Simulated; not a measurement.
# Cu(C2H4)(SH) (C₂H₅CuS): one molecule under many settings

How do the results and run time of Cu(C2H4)(SH) (C₂H₅CuS) respond when the settings are drawn wide?

Method: the settings change from run to run; program: unnamed code, Gaussian basis.

## (1) The relaxed structure

The geometry comes from an earlier relaxation with PBE0-D4/def2-SVP; it is a stationary point, not always the lowest conformer.

9 atoms, charge 0, spin multiplicity 1.

Atoms are counted from 1 here; the program's logs count them from 0.

Bond lengths: Cu1–C2 2.051 Å, Cu1–C3 2.051 Å, Cu1–S8 2.141 Å, C2–C3 1.372 Å, C2–H4 1.095 Å, C2–H5 1.095 Å, C3–H6 1.095 Å, C3–H7 1.095 Å, S8–H9 1.354 Å. Angles: C2–Cu1–C3 39.1°, C2–Cu1–S8 160.5°, C3–Cu1–S8 160.4°, Cu1–C2–C3 70.5°, Cu1–C2–H4 105.3°, Cu1–C2–H5 104.9°, C3–C2–H4 121.4°, C3–C2–H5 121.4°, H4–C2–H5 116.2°, Cu1–C3–C2 70.5°, Cu1–C3–H6 104.9°, Cu1–C3–H7 105.3°, C2–C3–H6 121.4°, C2–C3–H7 121.4°, H6–C3–H7 116.2°, Cu1–S8–H9 93.4°.

Geometry (Å):

```xyz
9
charge 0, multiplicity 1
Cu    0.15065    0.04226   -0.84371
C     0.33861   -0.59656    1.09647
C    -0.11135    0.69918    1.08167
H    -0.35407   -1.43975    1.19124
H     1.40240   -0.82975    1.21346
H     0.57778    1.54402    1.18658
H    -1.17830    0.93292    1.16396
S     0.22412    0.04450   -2.98305
H    -1.04984   -0.39684   -3.10662
```

## (2) SVWN5/aug-cc-pVDZ

This run has atoms shaken by 0.15 Å, density fitting with def2-universal-jkfit, a grid of angular degree 11, finite nuclei.

Contents of in.yaml:

```yaml
crystal:
  periodic: [false, false, false]
  atoms:
    - {symbol: Cu, position_ang: [0.180212, 0.240352, -0.695997]}
    - {symbol: C, position_ang: [0.348830, -0.606981, 1.132440]}
    - {symbol: C, position_ang: [-0.046362, 0.830078, 1.061976]}
    - {symbol: H, position_ang: [-0.196564, -1.509183, 1.312444]}
    - {symbol: H, position_ang: [1.677070, -0.732825, 1.155975]}
    - {symbol: H, position_ang: [0.401449, 1.376140, 1.234213]}
    - {symbol: H, position_ang: [-1.226945, 1.004455, 1.421022]}
    - {symbol: S, position_ang: [0.267034, -0.007047, -2.884110]}
    - {symbol: H, position_ang: [-0.832631, -0.254463, -3.340235]}
basis:
  gaussian: {orbitals: aug-cc-pVDZ, fitting: {mean_field: def2-universal-jkfit}, final_grid: {core_spheres: 5, valence_spheres: 4, degree: 11}, nuclear_model: gaussian}
hamiltonian: {xc: {name: SVWN5}}
output: {forces: true}
```

Command:

```console
dft run in.yaml --threads 4 --pin off --events-out ev --progress --plain --max-ram 3916MiB
```

Output (excerpt; [...] marks lines left out):

```text
Functional definition: SVWN5
  name "SVWN5"
  cite "Dirac, Proc. Camb. Phil. Soc. 26, 376 (1930) doi:10.1017/S0305004100016108"
  cite "Slater, Phys. Rev. 81, 385 (1951) doi:10.1103/PhysRev.81.385"
  cite "Vosko, Wilk & Nusair, Can. J. Phys. 58, 1200 (1980) doi:10.1139/p80-159"
[...]
632 factors; integrals over basis functions are off by at most 3.4e-1 eV
[...]
mean field -57494.78880061 eV, -2112.8945170549 hartree, gradient 6.2e-5 eV, S^2 0.000000; 0 other end points of the search recorded, 0 dependent functions left out
[...]
reference -57494.78890661 eV, -2112.8945209502 hartree; 31, 31 occupied and 146, 146 virtual orbitals, 632 factors
Total energy: -57494.78890661 eV, -2112.8945209502 hartree
Atom 0 at     0.180212     0.240352    -0.695997 Å, force    -0.487686    -1.115314    -1.579051 eV/Å
Atom 1 at     0.348830    -0.606981     1.132440 Å, force     4.733771     4.617827    -1.057626 eV/Å
Atom 2 at    -0.046362     0.830078     1.061976 Å, force   -28.646628   -33.970473    -7.282207 eV/Å
Atom 3 at    -0.196564    -1.509183     1.312444 Å, force    -0.932636    -0.689300     0.110049 eV/Å
Atom 4 at     1.677070    -0.732825     1.155975 Å, force    -3.836607     0.145621     0.028476 eV/Å
Atom 5 at     0.401449     1.376140     1.234213 Å, force    26.030706    30.878552     9.733861 eV/Å
Atom 6 at    -1.226945     1.004455     1.421022 Å, force     2.842990    -0.199276    -1.219234 eV/Å
Atom 7 at     0.267034    -0.007047    -2.884110 Å, force     5.452707     1.520910     2.932352 eV/Å
Atom 8 at    -0.832631    -0.254463    -3.340235 Å, force    -5.156616    -1.188547    -1.666618 eV/Å
Dipole moment:    -0.147955    -0.044150     0.801191 e Å
```

Wall time 0.95 s (4 threads of Arm Neoverse V1, shared host).

Largest force 45.029 eV/Å, dipole 3.92 D.

## (3) B3LYP5/def2-mTZVPP

Contents of in.yaml:

```yaml
crystal:
  periodic: [false, false, false]
  atoms:
    - {symbol: Cu, position_ang: [0.150647, 0.042264, -0.843711]}
    - {symbol: C, position_ang: [0.338608, -0.596556, 1.096468]}
    - {symbol: C, position_ang: [-0.111347, 0.699183, 1.081674]}
    - {symbol: H, position_ang: [-0.354074, -1.439747, 1.191237]}
    - {symbol: H, position_ang: [1.402402, -0.829751, 1.213464]}
    - {symbol: H, position_ang: [0.577778, 1.544025, 1.186578]}
    - {symbol: H, position_ang: [-1.178297, 0.932915, 1.163961]}
    - {symbol: S, position_ang: [0.224120, 0.044502, -2.983052]}
    - {symbol: H, position_ang: [-1.049836, -0.396844, -3.106618]}
basis:
  gaussian: {orbitals: def2-mTZVPP}
hamiltonian: {xc: {name: B3LYP5}}
scf: {omitted_lower_state_checks: [starts]}
```

Launched as before.

Output (excerpt; [...] marks lines left out):

```text
Functional definition: B3LYP5
  name "B3LYP5"
  cite "Stephens, Devlin, Chabalowski & Frisch, J. Phys. Chem. 98, 11623 (1994) doi:10.1021/j100096a001"
  cite "Becke, Phys. Rev. A 38, 3098 (1988) doi:10.1103/PhysRevA.38.3098"
  cite "Lee, Yang & Parr, Phys. Rev. B 37, 785 (1988) doi:10.1103/PhysRevB.37.785"
  cite "Vosko, Wilk & Nusair, Can. J. Phys. 58, 1200 (1980) doi:10.1139/p80-159"
[...]
1320 factors; their error is unknown
[...]
mean field -57629.12157968 eV, -2117.8311556318 hartree, gradient 2.3e-5 eV, S^2 0.000000; 0 other end points of the search recorded, 0 dependent functions left out
reference -57629.12183569 eV, -2117.8311650399 hartree; 31, 31 occupied and 92, 92 virtual orbitals, 1320 factors
Total energy: -57629.12183569 eV, -2117.8311650399 hartree
Checks for a lower state left out: starts
```

Wall time 1.4 s (4 threads of Arm Neoverse V1, shared host).

## (4) wB97X/def2-SVP

in.yaml, as its differences from that of step 3:

```diff
@@ -13,4 +13,5 @@
 basis:
-  gaussian: {orbitals: def2-mTZVPP}
-hamiltonian: {xc: {name: B3LYP5}}
+  gaussian: {orbitals: def2-SVP}
+hamiltonian: {xc: {name: wB97X}}
 scf: {omitted_lower_state_checks: [starts]}
+output: {forces: true}
```

Same command.

Output (excerpt; [...] marks lines left out):

```text
Functional definition: wB97X
  name "wB97X"
  cite "Chai & Head-Gordon, J. Chem. Phys. 128, 084106 (2008) doi:10.1063/1.2834918"
  cite "Becke, J. Chem. Phys. 107, 8554 (1997) doi:10.1063/1.475007"
[...]
  # The coefficients of nought are those of the uniform gas.
[...]
      + exact_x_lr(omega)
[...]
      + integral(e_c_pw_opposite_spin*poly(b97_u_opposite, 1, cos1, cos2, cos3, cos4))
[...]
1058 factors; integrals over basis functions are off by at most 1.4e-3 eV
260 factors; integrals over basis functions are off by at most 6.9e-5 eV
[...]
mean field -57621.51929235 eV, -2117.5517767253 hartree, gradient 5.1e-5 eV, S^2 0.000000; 0 other end points of the search recorded, 0 dependent functions left out
[...]
reference -57621.51924797 eV, -2117.5517750944 hartree; 31, 31 occupied and 71, 71 virtual orbitals, 1058 factors
Total energy: -57621.51924797 eV, -2117.5517750944 hartree
Atom 0 at     0.150647     0.042264    -0.843711 Å, force     0.015058     0.004961    -0.049684 eV/Å
Atom 1 at     0.338608    -0.596556     1.096468 Å, force    -0.060738     0.176661     0.028452 eV/Å
Atom 2 at    -0.111347     0.699183     1.081674 Å, force     0.055911    -0.178329     0.032899 eV/Å
Atom 3 at    -0.354074    -1.439747     1.191237 Å, force    -0.013035     0.004706    -0.003893 eV/Å
Atom 4 at     1.402402    -0.829751     1.213464 Å, force     0.008281     0.011882    -0.001403 eV/Å
Atom 5 at     0.577778     1.544025     1.186578 Å, force     0.015400    -0.004479    -0.001648 eV/Å
Atom 6 at    -1.178297     0.932915     1.163961 Å, force    -0.006957    -0.010350    -0.003230 eV/Å
Atom 7 at     0.224120     0.044502    -2.983052 Å, force    -0.148043    -0.051023     0.006677 eV/Å
Atom 8 at    -1.049836    -0.396844    -3.106618 Å, force     0.134123     0.045971    -0.008169 eV/Å
Dipole moment:    -0.184755    -0.050964     1.171684 e Å
Checks for a lower state left out: starts
```

It took 3.9 s on 4 threads of Arm Neoverse V1, shared host.

Largest force 0.190 eV/Å, dipole 5.70 D.

## (5) rPW86-PBE/def2-SVPD

Options: atoms shaken by 0.03 Å, a grid of angular degree 11.

Contents of in.yaml:

```yaml
crystal:
  periodic: [false, false, false]
  atoms:
    - {symbol: Cu, position_ang: [0.103771, 0.016723, -0.836561]}
    - {symbol: C, position_ang: [0.351146, -0.618561, 1.067127]}
    - {symbol: C, position_ang: [-0.116003, 0.723282, 1.081069]}
    - {symbol: H, position_ang: [-0.394359, -1.411901, 1.170630]}
    - {symbol: H, position_ang: [1.387994, -0.794160, 1.226462]}
    - {symbol: H, position_ang: [0.608642, 1.494026, 1.224747]}
    - {symbol: H, position_ang: [-1.178113, 0.926785, 1.166374]}
    - {symbol: S, position_ang: [0.185583, -0.009237, -2.972503]}
    - {symbol: H, position_ang: [-1.062032, -0.309641, -3.080279]}
basis:
  gaussian: {orbitals: def2-SVPD, final_grid: {core_spheres: 5, valence_spheres: 4, degree: 11}}
hamiltonian: {xc: {name: rPW86-PBE}}
scf: {omitted_lower_state_checks: [starts]}
output: {forces: true}
```

The command is unchanged.

Output (excerpt; [...] marks lines left out):

```text
Functional definition: rPW86-PBE
  name "rPW86-PBE"
  cite "Murray, Lee & Langreth, J. Chem. Theory Comput. 5, 2754 (2009) doi:10.1021/ct900365q"
  cite "Perdew, Burke & Ernzerhof, Phys. Rev. Lett. 77, 3865 (1996) doi:10.1103/PhysRevLett.77.3865"
  parent pbe
[...]
1328 factors; their error is unknown
[...]
mean field -57657.63076522 eV, -2118.8788488762 hartree, gradient 2.4e-5 eV, S^2 0.000000; 0 other end points of the search recorded, 0 dependent functions left out
[...]
reference -57657.63088684 eV, -2118.8788533456 hartree; 31, 31 occupied and 110, 110 virtual orbitals, 1328 factors
Total energy: -57657.63088684 eV, -2118.8788533456 hartree
Atom 0 at     0.103771     0.016723    -0.836561 Å, force     0.075835     0.088314    -0.171495 eV/Å
Atom 1 at     0.351146    -0.618561     1.067127 Å, force    -1.976639     1.844074     0.097120 eV/Å
Atom 2 at    -0.116003     0.723282     1.081069 Å, force     0.447362    -2.330061    -0.102486 eV/Å
Atom 3 at    -0.394359    -1.411901     1.170630 Å, force     0.159886    -0.284679     0.027703 eV/Å
Atom 4 at     1.387994    -0.794160     1.226462 Å, force     1.169518    -0.462709     0.145335 eV/Å
Atom 5 at     0.608642     1.494026     1.224747 Å, force     0.516733     1.014936     0.081530 eV/Å
Atom 6 at    -1.178113     0.926785     1.166374 Å, force    -0.341019     0.154759     0.099550 eV/Å
Atom 7 at     0.185583    -0.009237    -2.972503 Å, force     2.203724     0.535707     0.180028 eV/Å
Atom 8 at    -1.062032    -0.309641    -3.080279 Å, force    -2.255400    -0.560340    -0.357285 eV/Å
Dipole moment:    -0.135620    -0.010432     0.929489 e Å
Checks for a lower state left out: starts
```

Wall time 1.2 s (4 threads of Arm Neoverse V1, shared host).

Largest force 2.705 eV/Å, dipole 4.51 D.

## (6) All runs side by side

| level | charge | multiplicity | geometry | functions | energy (eV) | time |
| --- | --- | --- | --- | --- | --- | --- |
| SVWN5/aug-cc-pVDZ | 0 | 1 | shaken | 177 | -57494.789 | 0.95 s |
| B3LYP5/def2-mTZVPP | 0 | 1 | relaxed | 123 | -57629.122 | 1.4 s |
| wB97X/def2-SVP | 0 | 1 | relaxed | 102 | -57621.519 | 3.9 s |
| rPW86-PBE/def2-SVPD | 0 | 1 | shaken | 141 | -57657.631 | 1.2 s |

## (7) What came out

| quantity | value |
| --- | --- |
| runs | 4 |
| quickest | SVWN5/aug-cc-pVDZ, 0.95 s |
| slowest | wB97X/def2-SVP, 3.9 s |
| spread of total energies, same state and geometry | 7.6 eV |

Run time spans a factor of 4, from SVWN5/aug-cc-pVDZ to wB97X/def2-SVP. The jobs differ in tasks and options as well as level. At the PBE0-D4/def2-SVP geometry and in the same state, the sound runs without point charges leave forces up to 0.19 eV/Å (wB97X/def2-SVP), against 45.0 eV/Å where the atoms were moved.
